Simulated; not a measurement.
# MgO₂: a line through a two-coordinate scan

How does the energy of MgO₂ (R-3m, No. 166; 3 atoms in the cell) vary with amplitude of mode 5 (303 cm⁻¹), at amplitude of mode 4 (303 cm⁻¹) = −0.035 Å?

Program: an electronic-structure code. Level of theory: DFT PBEsol, scalar-relativistic, plane waves, PAW. These are calculated values, not measurements.

**1. Starting point**

It takes space group R-3m (No. 166, trigonal). Conventional cell: a = 3.168 Å, b = 3.168 Å, c = 10.371 Å, α = 90.00°, β = 90.00°, γ = 120.00°. Mg (site symmetry -3m) has 6 O at 2.08 Å as nearest neighbours. Around O (site symmetry 3m) lie 1 O at 1.47 Å and 3 Mg at 2.08 Å.

Coordinates:

```cif
data_structure
_symmetry_space_group_name_H-M 'R-3m:H'
_symmetry_Int_Tables_number 166
_cell_length_a 3.1680
_cell_length_b 3.1680
_cell_length_c 10.3706
_cell_angle_alpha 90.000
_cell_angle_beta 90.000
_cell_angle_gamma 120.000
_cell_volume 90.14
loop_
_atom_site_label
_atom_site_type_symbol
_atom_site_symmetry_multiplicity
_atom_site_Wyckoff_symbol
_atom_site_fract_x
_atom_site_fract_y
_atom_site_fract_z
_atom_site_occupancy
Mg1 Mg 3 a 0.00000 0.00000 0.00000 1
O1 O 6 c 0.66667 0.33333 0.76252 1
```

It goes back to an entry of the Materials Project, which need not be the stable form.

This cell was relaxed beforehand with the same method: volume 10.02 Å³/atom, gap on the mesh 2.49 eV.

**2. The scan**

The energy is mapped over two normal modes frozen in (zone-centre modes of the cell shown).

First coordinate, amplitude of mode 4 (303 cm⁻¹), largest displacement: 7 values from −0.106 Å. Second coordinate, amplitude of mode 5 (303 cm⁻¹), largest displacement: 7 values from −0.106 Å.

Nothing else is relaxed (the cell and all other modes fixed). Energies count from the relaxed high-symmetry cell. Points are written as (first, second).

The modes come from a phonon run on the reference cell, made beforehand.

Displacement patterns for an amplitude of 1 (Å):

| atom | x1 | y1 | z1 | x2 | y2 | z2 |
| --- | --- | --- | --- | --- | --- | --- |
| Mg1 | 0.000 | 0.000 | 0.000 | 0.000 | 0.000 | 0.000 |
| O2 | 1.000 | 0.000 | 0.000 | 0.000 | 1.000 | 0.000 |
| O3 | -1.000 | 0.000 | 0.000 | 0.000 | -1.000 | 0.000 |

**3. Grid point (−0.035 Å, −0.106 Å)**

input.yaml reads:

```yaml
crystal:
  lattice:
    - [1.5839843867, 0.914513812, 3.4568788323]
    - [-1.5839843867, 0.914513812, 3.4568788323]
    - [0.0, -1.8290276241, 3.4568788323]
  atoms:
    - { symbol: Mg, position: [0.0, 0.0, 0.0] }
    - { symbol: O, position: [0.3987231538, 0.4210087271, 0.4678202319] }
    - { symbol: O, position: [0.6012768462, 0.5789912729, 0.5321797681] }
basis:
  ecutwfc: 520.0
kpoints:
  mp_grid: { grid: [12, 12, 12] }
hamiltonian:
  xc: pbesol
  pseudopotentials: { kind: paw, paw: { folder: soft_1 } }
scf:
  occupations: { method: gaussian, width: 0.05 }
output:
  forces: true
  stress: true
  eigenvalues: true
```

On the command line:

```bash
> dft run input.yaml --threads 1 --pin off --max-ram 2048MiB --backend cpu --events-out ev --progress --plain --runs-dir out
```

Standard output, shortened:

```text
Warning: <dir> the record states the generating functional pbe (its physics header spells it `PBE`), which answers neither for hamiltonian.xc's functional nor for the pbesol family's — results may be inconsistent (PPs are generated against a specific XC)
[...]
Warning: RAYON_NUM_THREADS=1 ignored (pool sized by the plan → 1); use --threads N
[...]
Pseudopotentials: kind: paw
Pseudopotential: Mg, paw, valence charge 10, recommended cutoff 420 eV (normal), <dir>
Pseudopotential: O, paw, valence charge 6, recommended cutoff 420 eV (normal), <dir>
Functional definition: PBEsol
[...]
Crystal: 3 atoms, lattice volume = 30.045 Å³
Basis set: ecut = 520 eV, 799 PW (Γ), exchange–correlation on 60×60×60 points (8 copies of the dense FFT grid, shifted against one another)
Bands: 15, of which v1, the nominal top of the filled ones, is band 11 counted from 1 (10 counted from 0)
Symmetry: 2 space group operations
Space group: P-1 (ITA 2), of the structure as read, at distance tolerance 3.1e-5 Å
k-points: 868 of 1728
[...]
SCF iter   1: F=—  HF=-3034.933997 eV  |F-HF|=—  |Δ(HF+E_count)|=         —  Δρ=1.37e-1  dr2=3.50e0  ethr=3.10e-3  ⟨swp⟩=6.0  Hψ=76695  notcnv=0
[...]
SCF iter   7: F=-3033.596931 eV  HF=-3033.596931 eV  |F-HF|=7.06e-9  |Δ(HF+E_count)|=   2.03e-8  Δρ=7.62e-6  dr2=1.15e-8  ethr=3.25e-10  ⟨swp⟩=2.1  Hψ=45139  notcnv=0
[...]
SCF converged after 7 iterations
Free energy (F): -3033.596931 eV
[...]
E sigma→0 (E₀):  -3033.596931 eV
Fermi energy:    7.910938 eV
[...]
--- Forces (eV/Å), atoms counted from 1 ---
  atom   1  Mg     0.00000000     0.00000000     0.00000000
  atom   2  O      0.13488083     0.79416775     0.45487726
  atom   3  O     -0.13488083    -0.79416775    -0.45487726
[...]
--- Stress (GPa, compression-positive) ---
       -3.616001      -1.432527       0.311823
       -1.432526       5.527194       3.917425
        0.311824       3.917424      -3.127802
  P = ⅓ Tr σ = -0.4055 GPa (-4.055 kbar)
--- Band table (eV; the first three rows and the last of 868) ---
  k-point 0: bands = ["-66.3470", "-33.3093", "-33.2849", "-33.2787", "-14.7875", "-7.8405", "-1.2477", "3.1529", "3.4058", "5.7425", "5.8455", "11.2942", "11.5964", "18.7152", "20.7392"]
[...]
```

It took 56 s on 1 thread of Arm Neoverse N1, shared host; peak memory 0.66 GiB.

On the map this point reads 80 meV.

**4. The run at (−0.035 Å, −0.071 Å)**

input.yaml: that of step 3 with these lines changed.

```diff
@@ -7,4 +7,4 @@
     - { symbol: Mg, position: [0.0, 0.0, 0.0] }
-    - { symbol: O, position: [0.3987231538, 0.4210087271, 0.4678202319] }
-    - { symbol: O, position: [0.6012768462, 0.5789912729, 0.5321797681] }
+    - { symbol: O, position: [0.4051564447, 0.4274420179, 0.4549536502] }
+    - { symbol: O, position: [0.5948435553, 0.5725579821, 0.5450463498] }
 basis:
```

On the command line:

```bash
> dft run input.yaml --threads 1 --pin off --max-ram 2048MiB --backend cpu --events-out ev --progress --plain --runs-dir out
```

Standard output, shortened:

```text
Warning: <dir> the record states the generating functional pbe (its physics header spells it `PBE`), which answers neither for hamiltonian.xc's functional nor for the pbesol family's — results may be inconsistent (PPs are generated against a specific XC)
[...]
Warning: RAYON_NUM_THREADS=1 ignored (pool sized by the plan → 1); use --threads N
[...]
[... 4 set-up lines as earlier in the session ...]
[...]
Crystal: 3 atoms, lattice volume = 30.045 Å³
Basis set: ecut = 520 eV, 799 PW (Γ), exchange–correlation on 60×60×60 points (8 copies of the dense FFT grid, shifted against one another)
Bands: 15, of which v1, the nominal top of the filled ones, is band 11 counted from 1 (10 counted from 0)
[... 2 set-up lines as earlier in the session ...]
k-points: 868 of 1728
[...]
SCF iter   1: F=—  HF=-3034.987107 eV  |F-HF|=—  |Δ(HF+E_count)|=         —  Δρ=1.37e-1  dr2=3.52e0  ethr=3.10e-3  ⟨swp⟩=6.0  Hψ=76578  notcnv=0
[...]
SCF iter   7: F=-3033.640917 eV  HF=-3033.640917 eV  |F-HF|=7.05e-9  |Δ(HF+E_count)|=   2.48e-8  Δρ=7.51e-6  dr2=1.10e-8  ethr=2.87e-10  ⟨swp⟩=2.2  Hψ=45131  notcnv=0
[...]
SCF converged after 7 iterations
Free energy (F): -3033.640917 eV
[...]
E sigma→0 (E₀):  -3033.640917 eV
Fermi energy:    7.965082 eV
[...]
--- Forces (eV/Å), atoms counted from 1 ---
  atom   1  Mg     0.00000000     0.00000000     0.00000000
  atom   2  O      0.14816178     0.46368359     0.23425783
  atom   3  O     -0.14816178    -0.46368359    -0.23425783
[...]
--- Stress (GPa, compression-positive) ---
       -2.577365      -1.459244       0.588506
       -1.459244       3.555851       2.456463
        0.588507       2.456462      -1.730434
  P = ⅓ Tr σ = -0.2506 GPa (-2.506 kbar)
--- Band table (eV; the first three rows and the last of 868) ---
  k-point 0: bands = ["-66.3268", "-33.2901", "-33.2624", "-33.2587", "-14.8498", "-7.7892", "-1.2654", "3.1545", "3.3384", "5.8049", "5.8851", "11.3140", "11.7142", "18.8460", "20.7401"]
[...]
```

Run time: 57 s. Hardware: 1 thread of Arm Neoverse N1, shared host; peak memory 0.66 GiB.

That is 36 meV from the zero.

**5. Grid point (−0.035 Å, −0.035 Å)**

input.yaml: that of step 4 with these lines changed.

```diff
@@ -7,4 +7,4 @@
     - { symbol: Mg, position: [0.0, 0.0, 0.0] }
-    - { symbol: O, position: [0.4051564447, 0.4274420179, 0.4549536502] }
-    - { symbol: O, position: [0.5948435553, 0.5725579821, 0.5450463498] }
+    - { symbol: O, position: [0.4116079602, 0.4338935334, 0.4420506193] }
+    - { symbol: O, position: [0.5883920398, 0.5661064666, 0.5579493807] }
 basis:
@@ -22 +22,5 @@
   eigenvalues: true
+  write_density: true
+  write_potential: true
+  elf: true
+  volumetric_format: npy
```

On the command line:

```bash
> dft run input.yaml --threads 1 --pin off --max-ram 2048MiB --backend cpu --events-out ev --progress --plain --runs-dir out
```

Standard output, shortened:

```text
[...]
SCF converged after 7 iterations
Free energy (F): -3033.663990 eV
[...]
E sigma→0 (E₀):  -3033.663990 eV
Fermi energy:    7.990924 eV
[...]
--- Forces (eV/Å), atoms counted from 1 ---
  atom   1  Mg     0.00000000     0.00000000     0.00000000
  atom   2  O      0.16751430     0.19811877     0.09610730
  atom   3  O     -0.16751430    -0.19811877    -0.09610730
[...]
--- Stress (GPa, compression-positive) ---
       -1.328751      -1.494361       0.853895
       -1.494362       1.719452       1.087647
        0.853895       1.087648      -0.733484
  P = ⅓ Tr σ = -0.1143 GPa (-1.143 kbar)
--- Band table (eV; the first three rows and the last of 868) ---
  k-point 0: bands = ["-66.3149", "-33.2787", "-33.2491", "-33.2471", "-14.8879", "-7.7579", "-1.2742", "3.1685", "3.2870", "5.8485", "5.9019", "11.3277", "11.7798", "18.9302", "20.7151"]
[...]
```

Run time: 76 s. Hardware: 1 thread of Arm Neoverse N1, shared host; peak memory 0.64 GiB.

Density in a lattice plane of the grid's cell (edges 3.91 and 3.91 Å, at 0.000 of the third edge), which holds Mg.

Values in e/Å³, 12 rows by 12 columns:
```
14.60 16.89  5.10  0.22  0.10  0.07  0.05  0.04  0.05  0.06  0.16  2.92
 1.37  5.10  3.53  0.37  0.14  0.12  0.09  0.06  0.04  0.05  0.07  0.16
 0.10  0.21  0.37  0.23  0.15  0.15  0.15  0.10  0.06  0.04  0.05  0.06
 0.06  0.09  0.13  0.14  0.13  0.15  0.17  0.16  0.11  0.06  0.04  0.05
 0.05  0.07  0.10  0.13  0.14  0.14  0.16  0.18  0.15  0.10  0.05  0.04
 0.04  0.05  0.08  0.13  0.16  0.15  0.14  0.15  0.16  0.13  0.08  0.05
 0.05  0.04  0.05  0.10  0.15  0.18  0.16  0.14  0.14  0.13  0.10  0.07
 0.06  0.05  0.04  0.06  0.11  0.16  0.17  0.15  0.13  0.14  0.13  0.09
 0.10  0.06  0.05  0.04  0.06  0.10  0.15  0.15  0.15  0.23  0.37  0.21
 1.37  0.16  0.07  0.05  0.04  0.06  0.09  0.12  0.14  0.37  3.53  5.10
14.60  2.92  0.16  0.06  0.05  0.04  0.05  0.07  0.10  0.22  5.10 16.89
30.27 14.59  1.37  0.10  0.06  0.05  0.04  0.05  0.06  0.10  1.37 14.59
```
Columns run along the first of these edges and rows up along the second, over one cell in 12 and 12 even steps from the bottom left corner. Atoms in the plane (fractional): Mg at (0.00, 0.00).

ELF in the same plane.

Ten even steps from '0' (0.01) to '9' (0.46):
```
223663000000000000002575
654665100110000000000147
677775200122110000000013
145664200245431000000000
001222100246764210000000
000000000136898531000000
000000000124799863100000
000112221112479986310000
000123553211136887521000
000013677531113577631000
000012578863111235532100
000001368997421112221100
000000136899742100000000
000000013589863100000000
000000001246764200122210
100000000013454200246654
631000000001122100257777
674100000000001100156645
257520000000000000036632
125651000000000000015652
```
Columns run along the first of these edges and rows up along the second, over one cell in 24 and 20 even steps from the bottom left corner. Atoms in the plane (fractional): Mg at (0.00, 0.00).

Both are smooth fields of the valence electrons: close to the nuclei they are not physical.

Outside the cores ELF peaks at 0.90 in the shell around O, 0.6 Å from O; 0.90 on the O–Mg line, 0.7 Å from O; 0.71 on the O–O line, 0.7 Å from O.

That is 13 meV from the zero.

[end of part 1 of 2]
